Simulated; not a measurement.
**Lu3AlN (Pm-3m): comparison of functionals at one structure in Python**

How far apart do the functionals lie for Lu3AlN (Pm-3m) at one structure? Wanted for Lu3AlN (Pm-3m): a comparison of functionals at one structure.

All numbers are computed with the Python package of the program. The levels of theory stand in the script.

## (1) The structure

It takes space group Pm-3m (No. 221, cubic). Conventional cell: a = 4.603 Å, b = 4.603 Å, c = 4.603 Å, α = 90.00°, β = 90.00°, γ = 90.00°. Around Lu (site symmetry 4/mmm) lie 2 N at 2.30 Å. Around Al (site symmetry m-3m) lie 12 Lu at 3.25 Å. N (site symmetry m-3m) has 6 Lu at 2.30 Å as nearest neighbours.

No structure file is read: the coordinates are typed or built in the script.

## (2) The script

File run_xc.py:

```python
"""One structure of Lu3AlN under several functionals."""

import csv

import dft as az
from ase import Atoms


def main() -> None:
    atoms = Atoms(
        ["Lu", "Lu", "Lu", "Al", "N"],
        scaled_positions=[
            [0.5, 0.5, 0.0],
            [0.5, 0.0, 0.5],
            [0.0, 0.5, 0.5],
            [0.0, 0.0, 0.0],
            [0.5, 0.5, 0.5],
        ],
        cell=[
            [4.603144, 0.0, 0.0],
            [0.0, 4.603144, 0.0],
            [0.0, 0.0, 4.603144],
        ],
        pbc=True,
    )
    lu3aln = az.Crystal.from_ase(atoms)

    calc = (
        lu3aln.calculation()
        .scf(tolerance=1e-09, max_iterations=100, extra_bands=16)
        .kpoints(6)
        .mixing("msr1", ndim=6, beta=0.6)
        .occupations("Gaussian", width=0.01)
        .stress()
    )

    rows = []
    for value in ["lda", "blyp", "pbesol"]:
        report = calc.functional(value).run(threads=1, pin="off").report
        rows.append((value, report["free_energy_ev"] / len(report["lattice"]["sites"]), report["n_iterations"], sum(report["stress_gpa"][i][i] for i in range(3)) / 3, report["n_kpoints"]))

    with open("xc.csv", "w", newline="") as handle:
        writer = csv.writer(handle)
        writer.writerow(["functional", "F/atom (eV)", "iterations", "P (GPa)", "k-points"])
        writer.writerows([round(v, 5) if isinstance(v, float) else v for v in row] for row in rows)
    print(open("xc.csv").read())


if __name__ == "__main__":
    main()
```

## (3) What the engine is handed

The package turns the script's settings into the engine's input (first run):

```yaml
crystal:
  lattice:
    - [4.603144, 0.0, 0.0]
    - [0.0, 4.603144, 0.0]
    - [0.0, 0.0, 4.603144]
  atoms:
    - { symbol: Lu, position: [0.5, 0.5, 0.0] }
    - { symbol: Lu, position: [0.5, 0.0, 0.5] }
    - { symbol: Lu, position: [0.0, 0.5, 0.5] }
    - { symbol: Al, position: [0.0, 0.0, 0.0] }
    - { symbol: "N", position: [0.5, 0.5, 0.5] }
kpoints:
  mp_grid:
    grid: [6, 6, 6]
hamiltonian:
  xc: lda
scf:
  max_iter: 100
  n_extra_bands: 16
  convergence:
    dr2_threshold: 1.0e-09
  mixing:
    algorithm: msr1
    beta: 0.6
    ndim: 6
  occupations:
    method: gaussian
    width: 0.01
output:
  stress: true
```

## (4) The run

Launch:

```
> python run_xc.py
```

The log of the run:

```text
DeckWarning: basis.ecutwfc = 420 eV, auto-derived from the records' recommended cutoffs: set by Lu (normal level)
DeckWarning: output.stress: scf.convergence.dr2_threshold = 1e-9 eV is looser than the 5e-10 eV advised for a printed stress (1e-10 eV for each atom of the cell: 5). What an SCF threshold leaves in a stress goes as its square root, and in the free energy as the threshold itself, and one threshold admits the most on a small cell: of the crystals measured, under no hybrid functional and no lock of [...]
functional,F/atom (eV),iterations,P (GPa),k-points
lda,-8874.16295,9,-5.07624,20
blyp,-9039.62459,11,5.24691,20
pbesol,-8948.48654,10,-1.75368,20
```

(Warnings from the package without file and line, shortened.)

Run time: 27 s. Hardware: 1 thread of Arm Neoverse V1, shared host; peak memory 0.47 GiB.

## (5) What changed from run to run

The engine's inputs for the other runs:

Run 2, against run 1:

```diff
@@ -16 +16 @@
-  xc: lda
+  xc: blyp
```

Run 3, against run 1:

```diff
@@ -16 +16 @@
-  xc: lda
+  xc: pbesol
```

Lines on the test bed's own set-up are left out of the output.

## (6) What each run gave

The 3 runs, in the order started:

```
run  functional  energy (eV/atom)  pressure (GPa)  SCF cycles  CPU time (s)
  1         lda        -8874.1630           -5.08           9           8.7
  2        blyp        -9039.6246            5.25          11           9.2
  3      pbesol        -8948.4865           -1.75          10             8
```

Energies are free energies F = E - TS of the smeared occupations. Totals under unlike functionals or potentials can't be compared directly.

## (7) What came out

| quantity | value |
| --- | --- |
| runs compared | 3 |
| pressure at this cell | -5.1 (lda) to 5.2 GPa (blyp) |

In words: From lowest to highest: LDA (-5.1 GPa), PBEsol (-1.8 GPa) and BLYP (5.2 GPa). At a fixed cell a lower pressure usually means a smaller equilibrium volume, so LDA prefers the smallest cell and BLYP the largest. For a metal this k-point mesh is coarse: on a finer one energies can move by several to tens of meV an atom and pressures by half a GPa or more, differences at one mesh by less. Pressure is positive in compression. The structure comes from a database of computed cells and needn't be a stable or known phase. Total energies of different functionals can't be compared; pressures, moments and gaps at this one structure can.
